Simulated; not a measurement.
# Ga₂H₂ (triplet): PBE, r2SCAN, PBE0, B3LYP, wB97M-V, B2PLYP over vertical spin and charge gaps, cc-pVTZ, part 2 of 3

Gaussian basis; cc-pVTZ, all electrons in the functionals, frozen cores in the correlation of double hybrids and RPA.

### 16 PBE0, charge 1, quartet

in.yaml

```yaml
crystal:
  periodic: [false, false, false]
  atoms:
    - {symbol: Ga, position_ang: [0.000000, 0.000000, -1.214166]}
    - {symbol: Ga, position_ang: [0.000000, 0.000000, 1.268134]}
    - {symbol: H, position_ang: [0.000000, 1.421600, -1.866566]}
    - {symbol: H, position_ang: [0.000000, -1.421600, -1.866566]}
basis:
  gaussian: {orbitals: cc-pVTZ}
total_charge: 1
magnetization: {spin_polarized: true, initial_magnetization: 3}
hamiltonian: {xc: {name: PBE0}}
output: {orbitals: {seedname: orbitals}}
```

Launch:

```
> dft run in.yaml --threads 2 --pin off --events-out ev --progress --plain --max-ram 24576MiB --backend cuda --devices 0, --max-vram 18GiB
```

Standard output (excerpt; [...] marks lines left out):

```text
Functional definition: PBE0
  name "PBE0"
  cite "Adamo & Barone, J. Chem. Phys. 110, 6158 (1999) doi:10.1063/1.478522"
  cite "Perdew, Burke & Ernzerhof, Phys. Rev. Lett. 77, 3865 (1996) doi:10.1103/PhysRevLett.77.3865"
  parent pbe
[...]
727 factors; integrals over basis functions are off by at most 1.3e-3 eV
[...]
mean field -104764.36426986 eV, -3850.0193750809 hartree, gradient 7.3e-6 eV, S^2 3.772049; 5 other end points of the search recorded, 0 dependent functions left out
reference -104764.36430495 eV, -3850.0193763705 hartree; 33, 30 occupied and 81, 84 virtual orbitals, 727 factors
Total energy: -104764.36430495 eV, -3850.0193763705 hartree
```

It took 3 s on 1 × H100 (card shared with other runs) with 2 threads of AMD EPYC 7R13, shared host; peak host memory 0.78 GiB.

From the report: ⟨S²⟩ of the determinant 3.772 (pure quartet: 3.75).

From charge 0, triplet: +1028.4 kJ/mol.

### 17 B3LYP, charge 0, triplet

in.yaml, as its differences from that of step 16:

```diff
@@ -9,5 +9,3 @@
   gaussian: {orbitals: cc-pVTZ}
-total_charge: 1
-magnetization: {spin_polarized: true, initial_magnetization: 3}
-hamiltonian: {xc: {name: PBE0}}
-output: {orbitals: {seedname: orbitals}}
+magnetization: {spin_polarized: true, initial_magnetization: 2}
+hamiltonian: {xc: {name: B3LYP}}
```

Launched as before.

Standard output (excerpt; [...] marks lines left out):

```text
Functional definition: B3LYP
  name "B3LYP"
  cite "Stephens, Devlin, Chabalowski & Frisch, J. Phys. Chem. 98, 11623 (1994) doi:10.1021/j100096a001"
  cite "Becke, Phys. Rev. A 38, 3098 (1988) doi:10.1103/PhysRevA.38.3098"
  cite "Lee, Yang & Parr, Phys. Rev. B 37, 785 (1988) doi:10.1103/PhysRevB.37.785"
  cite "Vosko, Wilk & Nusair, Can. J. Phys. 58, 1200 (1980) doi:10.1139/p80-159"
[...]
727 factors; integrals over basis functions are off by at most 1.3e-3 eV
[...]
mean field -104791.70990500 eV, -3851.0243086365 hartree, gradient 3.5e-5 eV, S^2 2.003050; 1 other end points of the search recorded, 0 dependent functions left out
reference -104791.71012870 eV, -3851.0243168573 hartree; 33, 31 occupied and 81, 83 virtual orbitals, 727 factors
Total energy: -104791.71012870 eV, -3851.0243168573 hartree
```

Wall time 3.5 s (1 × H100 (card shared with other runs) with 2 threads of AMD EPYC 7R13, shared host); peak host memory 0.78 GiB.

From the report: ⟨S²⟩ of the determinant 2.003 (pure triplet: 2.00).

### 18 B3LYP, charge 0, singlet

in.yaml, as its differences from that of step 17:

```diff
@@ -9,3 +9,3 @@
   gaussian: {orbitals: cc-pVTZ}
-magnetization: {spin_polarized: true, initial_magnetization: 2}
+magnetization: {spin_polarized: true, initial_magnetization: 0}
 hamiltonian: {xc: {name: B3LYP}}
```

Launch:

```
> dft run in.yaml --threads 1 --pin off --events-out ev --progress --plain --max-ram 4096MiB --backend cpu
```

Standard output (excerpt; [...] marks lines left out):

```text
Functional definition: B3LYP
  name "B3LYP"
  cite "Stephens, Devlin, Chabalowski & Frisch, J. Phys. Chem. 98, 11623 (1994) doi:10.1021/j100096a001"
  cite "Becke, Phys. Rev. A 38, 3098 (1988) doi:10.1103/PhysRevA.38.3098"
  cite "Lee, Yang & Parr, Phys. Rev. B 37, 785 (1988) doi:10.1103/PhysRevB.37.785"
  cite "Vosko, Wilk & Nusair, Can. J. Phys. 58, 1200 (1980) doi:10.1139/p80-159"
[...]
727 factors; integrals over basis functions are off by at most 1.3e-3 eV
[...]
mean field -104791.97682351 eV, -3851.0341177110 hartree, gradient 2.3e-5 eV, S^2 0.378043; 11 other end points of the search recorded, 0 dependent functions left out
reference -104791.97704944 eV, -3851.0341260138 hartree; 32, 32 occupied and 82, 82 virtual orbitals, 727 factors
Total energy: -104791.97704944 eV, -3851.0341260138 hartree
```

Wall time 20 s (1 thread of AMD EPYC 7R13, shared host); peak memory 0.37 GiB.

From the report: ⟨S²⟩ of the determinant 0.378 (pure singlet: 0.00).

From charge 0, triplet: -25.8 kJ/mol.

### 19 B3LYP, charge 0, quintet

in.yaml, as its differences from that of step 18:

```diff
@@ -9,3 +9,3 @@
   gaussian: {orbitals: cc-pVTZ}
-magnetization: {spin_polarized: true, initial_magnetization: 0}
+magnetization: {spin_polarized: true, initial_magnetization: 4}
 hamiltonian: {xc: {name: B3LYP}}
```

Launch:

```
> dft run in.yaml --threads 2 --pin off --events-out ev --progress --plain --max-ram 24576MiB --backend cuda --devices 0, --max-vram 18GiB
```

Standard output (excerpt; [...] marks lines left out):

```text
Functional definition: B3LYP
  name "B3LYP"
  cite "Stephens, Devlin, Chabalowski & Frisch, J. Phys. Chem. 98, 11623 (1994) doi:10.1021/j100096a001"
  cite "Becke, Phys. Rev. A 38, 3098 (1988) doi:10.1103/PhysRevA.38.3098"
  cite "Lee, Yang & Parr, Phys. Rev. B 37, 785 (1988) doi:10.1103/PhysRevB.37.785"
  cite "Vosko, Wilk & Nusair, Can. J. Phys. 58, 1200 (1980) doi:10.1139/p80-159"
[...]
727 factors; integrals over basis functions are off by at most 1.3e-3 eV
[...]
mean field -104786.67244519 eV, -3850.8391854033 hartree, gradient 1.9e-5 eV, S^2 6.002956; 6 other end points of the search recorded, 0 dependent functions left out
reference -104786.67266654 eV, -3850.8391935376 hartree; 34, 30 occupied and 80, 84 virtual orbitals, 727 factors
Total energy: -104786.67266654 eV, -3850.8391935376 hartree
```

Run time: 9.5 s. Hardware: 1 × H100 (card shared with other runs) with 2 threads of AMD EPYC 7R13, shared host; peak host memory 0.77 GiB.

From the report: ⟨S²⟩ of the determinant 6.003 (pure quintet: 6.00).

From charge 0, triplet: +486.0 kJ/mol.

### 20 B3LYP, charge 1, doublet

in.yaml, as its differences from that of step 19:

```diff
@@ -9,3 +9,4 @@
   gaussian: {orbitals: cc-pVTZ}
-magnetization: {spin_polarized: true, initial_magnetization: 4}
+total_charge: 1
+magnetization: {spin_polarized: true, initial_magnetization: 1}
 hamiltonian: {xc: {name: B3LYP}}
```

Same command.

Standard output (excerpt; [...] marks lines left out):

```text
Functional definition: B3LYP
  name "B3LYP"
  cite "Stephens, Devlin, Chabalowski & Frisch, J. Phys. Chem. 98, 11623 (1994) doi:10.1021/j100096a001"
  cite "Becke, Phys. Rev. A 38, 3098 (1988) doi:10.1103/PhysRevA.38.3098"
  cite "Lee, Yang & Parr, Phys. Rev. B 37, 785 (1988) doi:10.1103/PhysRevB.37.785"
  cite "Vosko, Wilk & Nusair, Can. J. Phys. 58, 1200 (1980) doi:10.1139/p80-159"
[...]
727 factors; integrals over basis functions are off by at most 1.3e-3 eV
[...]
mean field -104785.05258148 eV, -3850.7796565096 hartree, gradient 5.8e-5 eV, S^2 0.754089; 1 other end points of the search recorded, 0 dependent functions left out
reference -104785.05281856 eV, -3850.7796652223 hartree; 32, 31 occupied and 82, 83 virtual orbitals, 727 factors
Total energy: -104785.05281856 eV, -3850.7796652223 hartree
```

Run time: 3.3 s. Hardware: 1 × H100 (card shared with other runs) with 2 threads of AMD EPYC 7R13, shared host; peak host memory 0.77 GiB.

From the report: ⟨S²⟩ of the determinant 0.754 (pure doublet: 0.75).

From charge 0, triplet: +642.3 kJ/mol.

### 21 B3LYP, charge 1, quartet

in.yaml, as its differences from that of step 20:

```diff
@@ -10,3 +10,3 @@
 total_charge: 1
-magnetization: {spin_polarized: true, initial_magnetization: 1}
+magnetization: {spin_polarized: true, initial_magnetization: 3}
 hamiltonian: {xc: {name: B3LYP}}
```

The command is unchanged.

Standard output (excerpt; [...] marks lines left out):

```text
Functional definition: B3LYP
  name "B3LYP"
  cite "Stephens, Devlin, Chabalowski & Frisch, J. Phys. Chem. 98, 11623 (1994) doi:10.1021/j100096a001"
  cite "Becke, Phys. Rev. A 38, 3098 (1988) doi:10.1103/PhysRevA.38.3098"
  cite "Lee, Yang & Parr, Phys. Rev. B 37, 785 (1988) doi:10.1103/PhysRevB.37.785"
  cite "Vosko, Wilk & Nusair, Can. J. Phys. 58, 1200 (1980) doi:10.1139/p80-159"
[...]
727 factors; integrals over basis functions are off by at most 1.3e-3 eV
[...]
mean field -104780.99486869 eV, -3850.6305383153 hartree, gradient 1.9e-5 eV, S^2 3.767032; 5 other end points of the search recorded, 0 dependent functions left out
reference -104780.99509615 eV, -3850.6305466741 hartree; 33, 30 occupied and 81, 84 virtual orbitals, 727 factors
Total energy: -104780.99509615 eV, -3850.6305466741 hartree
```

Run time: 5.5 s. Hardware: 1 × H100 (card shared with other runs) with 2 threads of AMD EPYC 7R13, shared host; peak host memory 0.78 GiB.

From the report: ⟨S²⟩ of the determinant 3.767 (pure quartet: 3.75).

From charge 0, triplet: +1033.8 kJ/mol.

### 22 wB97M-V, charge 0, triplet

in.yaml, as its differences from that of step 21:

```diff
@@ -9,4 +9,4 @@
   gaussian: {orbitals: cc-pVTZ}
-total_charge: 1
-magnetization: {spin_polarized: true, initial_magnetization: 3}
-hamiltonian: {xc: {name: B3LYP}}
+magnetization: {spin_polarized: true, initial_magnetization: 2}
+hamiltonian: {xc: {name: wB97M-V}}
+output: {forces: true, orbitals: {seedname: orbitals}}
```

Launched as before.

Standard output:

```text
Functional definition: wB97M-V
  name "wB97M-V"
  cite "Mardirossian & Head-Gordon, J. Chem. Phys. 144, 214110 (2016) doi:10.1063/1.4952647"
  cite "Becke, J. Chem. Phys. 107, 8554 (1997) doi:10.1063/1.475007"
  cite "Vydrov & Van Voorhis, J. Chem. Phys. 133, 244103 (2010) doi:10.1063/1.3521275"
  # Of w^i u^j: cxij and so on, Table III.
  parameter omega = 0.3/bohr
  parameter cx = 0.15
  parameter cx01 = 1.007
  parameter cx10 = 0.259
  parameter css00 = 0.443
  parameter css04 = -1.437
  parameter css10 = -4.535
  parameter css20 = -3.390
  parameter css43 = 4.278
  parameter cos00 = 1.000
  parameter cos10 = 1.358
  parameter cos20 = 2.924
  parameter cos21 = -8.812
  parameter cos60 = -1.390
  parameter cos61 = 9.142
  parameter b = 6.0
  parameter c = 0.01
  gx(w, u) = 1 - cx + cx01*u + cx10*w
  gss(w, u) = css00 + css04*u^4 + css10*w + css20*w^2 + css43*w^4*u^3
  gos(w, u) = cos00 + cos10*w + (cos20 + cos21*u)*w^2 + (cos60 + cos61*u)*w^6
  exchange = spin_sum(e_x_unif_sr(omega)*gx(b97_w, b97_u_x)) + cx*exact_x_sr(omega) + exact_x_lr(omega)
  correlation = spin_sum(e_c_pw_mod_same_spin*gss(b97_w, b97_u_same))
      + integral(e_c_pw_mod_opposite_spin*gos(b97_w_opposite, b97_u_opposite)) + vv10(b, c)
727 factors; integrals over basis functions are off by at most 1.3e-3 eV
205 factors; integrals over basis functions are off by at most 1.7e-5 eV
mean field evaluation 1: about -104781.8213 eV, gradient 1.3e1 eV
mean field evaluation 2: about -104782.5738 eV, gradient 8.9e0 eV
mean field evaluation 4: about -104782.8334 eV, gradient 4.9e-1 eV
mean field evaluation 8: about -104782.8529 eV, gradient 8.7e-2 eV
mean field evaluation 16: about -104782.8536 eV, gradient 9.1e-4 eV
mean field -104782.85355561 eV, -3850.6988437998 hartree, gradient 5.9e-6 eV, S^2 2.005329; 1 other end points of the search recorded, 0 dependent functions left out
the calculation of the forces begins
reference -104782.85359776 eV, -3850.6988453485 hartree; 33, 31 occupied and 81, 83 virtual orbitals, 727 factors
Total energy: -104782.85359776 eV, -3850.6988453485 hartree
Atom 0 at     0.000000     0.000000    -1.214166 Å, force    -0.000000     0.000000     0.001526 eV/Å
Atom 1 at     0.000000     0.000000     1.268134 Å, force    -0.000000    -0.000000    -0.077145 eV/Å
Atom 2 at     0.000000     1.421600    -1.866566 Å, force     0.000000    -0.131145     0.037810 eV/Å
Atom 3 at     0.000000    -1.421600    -1.866566 Å, force    -0.000000     0.131145     0.037810 eV/Å
Dipole moment:    -0.000000    -0.000000     0.219414 e Å
```

Run time: 8 s. Hardware: 1 × H100 (card shared with other runs) with 2 threads of AMD EPYC 7R13, shared host; peak host memory 0.86 GiB.

From the report: ⟨S²⟩ of the determinant 2.005 (pure triplet: 2.00).

### 23 wB97M-V, charge 0, singlet

in.yaml, as its differences from that of step 22:

```diff
@@ -9,4 +9,4 @@
   gaussian: {orbitals: cc-pVTZ}
-magnetization: {spin_polarized: true, initial_magnetization: 2}
+magnetization: {spin_polarized: true, initial_magnetization: 0}
 hamiltonian: {xc: {name: wB97M-V}}
-output: {forces: true, orbitals: {seedname: orbitals}}
+output: {orbitals: {seedname: orbitals}}
```

Launch:

```
> dft run in.yaml --threads 1 --pin off --events-out ev --progress --plain --max-ram 4096MiB --backend cpu
```

Standard output (excerpt; [...] marks lines left out):

```text
Functional definition: wB97M-V
  name "wB97M-V"
  cite "Mardirossian & Head-Gordon, J. Chem. Phys. 144, 214110 (2016) doi:10.1063/1.4952647"
  cite "Becke, J. Chem. Phys. 107, 8554 (1997) doi:10.1063/1.475007"
  cite "Vydrov & Van Voorhis, J. Chem. Phys. 133, 244103 (2010) doi:10.1063/1.3521275"
  # Of w^i u^j: cxij and so on, Table III.
[...]
  gx(w, u) = 1 - cx + cx01*u + cx10*w
[...]
      + integral(e_c_pw_mod_opposite_spin*gos(b97_w_opposite, b97_u_opposite)) + vv10(b, c)
880 factors; their error is unknown
205 factors; integrals over basis functions are off by at most 1.7e-5 eV
[...]
mean field -104783.22699690 eV, -3850.7125675139 hartree, gradient 3.0e-6 eV, S^2 0.000000; 3 other end points of the search recorded, 0 dependent functions left out
reference -104783.22704270 eV, -3850.7125691970 hartree; 32, 32 occupied and 82, 82 virtual orbitals, 880 factors
Total energy: -104783.22704270 eV, -3850.7125691970 hartree
```

Run time: 41 s. Hardware: 1 thread of AMD EPYC 7R13, shared host; peak memory 0.67 GiB.

From the report: ⟨S²⟩ of the determinant 0.000 (pure singlet: 0.00).

From charge 0, triplet: -36.0 kJ/mol.

### 24 wB97M-V, charge 0, quintet

in.yaml, as its differences from that of step 23:

```diff
@@ -9,3 +9,3 @@
   gaussian: {orbitals: cc-pVTZ}
-magnetization: {spin_polarized: true, initial_magnetization: 0}
+magnetization: {spin_polarized: true, initial_magnetization: 4}
 hamiltonian: {xc: {name: wB97M-V}}
```

Launch:

```
> dft run in.yaml --threads 2 --pin off --events-out ev --progress --plain --max-ram 24576MiB --backend cuda --devices 0, --max-vram 18GiB
```

Standard output (excerpt; [...] marks lines left out):

```text
Functional definition: wB97M-V
  name "wB97M-V"
  cite "Mardirossian & Head-Gordon, J. Chem. Phys. 144, 214110 (2016) doi:10.1063/1.4952647"
  cite "Becke, J. Chem. Phys. 107, 8554 (1997) doi:10.1063/1.475007"
  cite "Vydrov & Van Voorhis, J. Chem. Phys. 133, 244103 (2010) doi:10.1063/1.3521275"
  # Of w^i u^j: cxij and so on, Table III.
[...]
  gx(w, u) = 1 - cx + cx01*u + cx10*w
[...]
727 factors; integrals over basis functions are off by at most 1.3e-3 eV
205 factors; integrals over basis functions are off by at most 1.7e-5 eV
[...]
mean field -104777.93546910 eV, -3850.5181074539 hartree, gradient 1.8e-6 eV, S^2 6.002752; 3 other end points of the search recorded, 0 dependent functions left out
reference -104777.93551002 eV, -3850.5181089577 hartree; 34, 30 occupied and 80, 84 virtual orbitals, 727 factors
Total energy: -104777.93551002 eV, -3850.5181089577 hartree
```

It took 16 s on 1 × H100 (card shared with other runs) with 2 threads of AMD EPYC 7R13, shared host; peak host memory 0.86 GiB.

From the report: ⟨S²⟩ of the determinant 6.003 (pure quintet: 6.00).

From charge 0, triplet: +474.5 kJ/mol.

### 25 wB97M-V, charge 1, doublet

in.yaml, as its differences from that of step 24:

```diff
@@ -9,3 +9,4 @@
   gaussian: {orbitals: cc-pVTZ}
-magnetization: {spin_polarized: true, initial_magnetization: 4}
+total_charge: 1
+magnetization: {spin_polarized: true, initial_magnetization: 1}
 hamiltonian: {xc: {name: wB97M-V}}
```

Same command.

Standard output (excerpt; [...] marks lines left out):

```text
Functional definition: wB97M-V
  name "wB97M-V"
  cite "Mardirossian & Head-Gordon, J. Chem. Phys. 144, 214110 (2016) doi:10.1063/1.4952647"
  cite "Becke, J. Chem. Phys. 107, 8554 (1997) doi:10.1063/1.475007"
  cite "Vydrov & Van Voorhis, J. Chem. Phys. 133, 244103 (2010) doi:10.1063/1.3521275"
  # Of w^i u^j: cxij and so on, Table III.
[...]
  gx(w, u) = 1 - cx + cx01*u + cx10*w
[...]
      + integral(e_c_pw_mod_opposite_spin*gos(b97_w_opposite, b97_u_opposite)) + vv10(b, c)
880 factors; their error is unknown
205 factors; integrals over basis functions are off by at most 1.7e-5 eV
[...]
mean field -104776.37372073 eV, -3850.4607142601 hartree, gradient 2.9e-5 eV, S^2 0.756138; 1 other end points of the search recorded, 0 dependent functions left out
reference -104776.37377120 eV, -3850.4607161148 hartree; 32, 31 occupied and 82, 83 virtual orbitals, 880 factors
Total energy: -104776.37377120 eV, -3850.4607161148 hartree
```

Wall time 5.5 s (1 × H100 (card shared with other runs) with 2 threads of AMD EPYC 7R13, shared host); peak host memory 0.86 GiB.

From the report: ⟨S²⟩ of the determinant 0.756 (pure doublet: 0.75).

From charge 0, triplet: +625.2 kJ/mol.

### 26 wB97M-V, charge 1, quartet

in.yaml, as its differences from that of step 25:

```diff
@@ -10,3 +10,3 @@
 total_charge: 1
-magnetization: {spin_polarized: true, initial_magnetization: 1}
+magnetization: {spin_polarized: true, initial_magnetization: 3}
 hamiltonian: {xc: {name: wB97M-V}}
```

Launched as before.

Standard output (excerpt; [...] marks lines left out):

```text
Functional definition: wB97M-V
  name "wB97M-V"
  cite "Mardirossian & Head-Gordon, J. Chem. Phys. 144, 214110 (2016) doi:10.1063/1.4952647"
  cite "Becke, J. Chem. Phys. 107, 8554 (1997) doi:10.1063/1.475007"
  cite "Vydrov & Van Voorhis, J. Chem. Phys. 133, 244103 (2010) doi:10.1063/1.3521275"
  # Of w^i u^j: cxij and so on, Table III.
[...]
  gx(w, u) = 1 - cx + cx01*u + cx10*w
[...]
727 factors; integrals over basis functions are off by at most 1.3e-3 eV
205 factors; integrals over basis functions are off by at most 1.7e-5 eV
[...]
mean field -104772.03476583 eV, -3850.3012606086 hartree, gradient 3.1e-5 eV, S^2 3.773318; 3 other end points of the search recorded, 0 dependent functions left out
reference -104772.03481051 eV, -3850.3012622505 hartree; 33, 30 occupied and 81, 84 virtual orbitals, 727 factors
Total energy: -104772.03481051 eV, -3850.3012622505 hartree
```

It took 4.6 s on 1 × H100 (card shared with other runs) with 2 threads of AMD EPYC 7R13, shared host; peak host memory 0.85 GiB.

From the report: ⟨S²⟩ of the determinant 3.773 (pure quartet: 3.75).

From charge 0, triplet: +1043.9 kJ/mol.

### 27 B2PLYP, charge 0, triplet

in.yaml, as its differences from that of step 26:

```diff
@@ -9,5 +9,4 @@
   gaussian: {orbitals: cc-pVTZ}
-total_charge: 1
-magnetization: {spin_polarized: true, initial_magnetization: 3}
-hamiltonian: {xc: {name: wB97M-V}}
-output: {orbitals: {seedname: orbitals}}
+magnetization: {spin_polarized: true, initial_magnetization: 2}
+hamiltonian: {xc: {name: B2PLYP}}
+correlation: {electrons: outside_noble_gas}
```

Launched as before.

Standard output (excerpt; [...] marks lines left out):

```text
Functional definition: B2PLYP
  name "B2PLYP"
  cite "Grimme, J. Chem. Phys. 124, 034108 (2006) doi:10.1063/1.2148954"
  cite "Becke, Phys. Rev. A 38, 3098 (1988) doi:10.1103/PhysRevA.38.3098"
  cite "Lee, Yang & Parr, Phys. Rev. B 37, 785 (1988) doi:10.1103/PhysRevB.37.785"
[...]
727 factors; integrals over basis functions are off by at most 1.3e-3 eV
[...]
mean field -104765.03637752 eV, -3850.0440745819 hartree, gradient 5.4e-6 eV, S^2 2.007850; 2 other end points of the search recorded, 0 dependent functions left out
28 core orbitals not correlated: weight in the atoms' cores, before any rotation towards them, 0.998 or more for the frozen orbitals, at most 0.002 for the correlated occupied ones
reference -104765.03651798 eV, -3850.0440797435 hartree; 5, 3 occupied and 81, 83 virtual orbitals, 727 factors
second order -4.07123847 eV of doubles, -0.00000000 eV of singles
Total energy: -104766.13575237 eV, -3850.0844758621 hartree
```

Run time: 6 s. Hardware: 1 × H100 (card shared with other runs) with 2 threads of AMD EPYC 7R13, shared host; peak host memory 0.78 GiB.

From the report: ⟨S²⟩ of the determinant 2.008 (pure triplet: 2.00).

### 28 B2PLYP, charge 0, singlet

in.yaml, as its differences from that of step 27:

```diff
@@ -9,3 +9,3 @@
   gaussian: {orbitals: cc-pVTZ}
-magnetization: {spin_polarized: true, initial_magnetization: 2}
+magnetization: {spin_polarized: true, initial_magnetization: 0}
 hamiltonian: {xc: {name: B2PLYP}}
```

Launch:

```
> dft run in.yaml --threads 1 --pin off --events-out ev --progress --plain --max-ram 4096MiB --backend cpu
```

Standard output (excerpt; [...] marks lines left out):

```text
Functional definition: B2PLYP
  name "B2PLYP"
  cite "Grimme, J. Chem. Phys. 124, 034108 (2006) doi:10.1063/1.2148954"
  cite "Becke, Phys. Rev. A 38, 3098 (1988) doi:10.1103/PhysRevA.38.3098"
  cite "Lee, Yang & Parr, Phys. Rev. B 37, 785 (1988) doi:10.1103/PhysRevB.37.785"
[...]
727 factors; integrals over basis functions are off by at most 1.3e-3 eV
[...]
mean field -104765.26438886 eV, -3850.0524538440 hartree, gradient 1.9e-6 eV, S^2 0.548072; 10 other end points of the search recorded, 0 dependent functions left out
28 core orbitals not correlated: weight in the atoms' cores, before any rotation towards them, 0.998 or more for the frozen orbitals, at most 0.001 for the correlated occupied ones
reference -104765.26453068 eV, -3850.0524590556 hartree; 4, 4 occupied and 82, 82 virtual orbitals, 727 factors
second order -4.07181177 eV of doubles, -0.00000000 eV of singles
Total energy: -104766.36391986 eV, -3850.0928608627 hartree
```

Run time: 25 s. Hardware: 1 thread of AMD EPYC 7R13, shared host; peak memory 0.33 GiB.

From the report: ⟨S²⟩ of the determinant 0.548 (pure singlet: 0.00). The determinant is far from a pure spin state, so its energy mixes those of several spin states (harmless only where they are near-degenerate, as at dissociation).

From charge 0, triplet: -22.0 kJ/mol.

(Continued in part 3 of 3.)
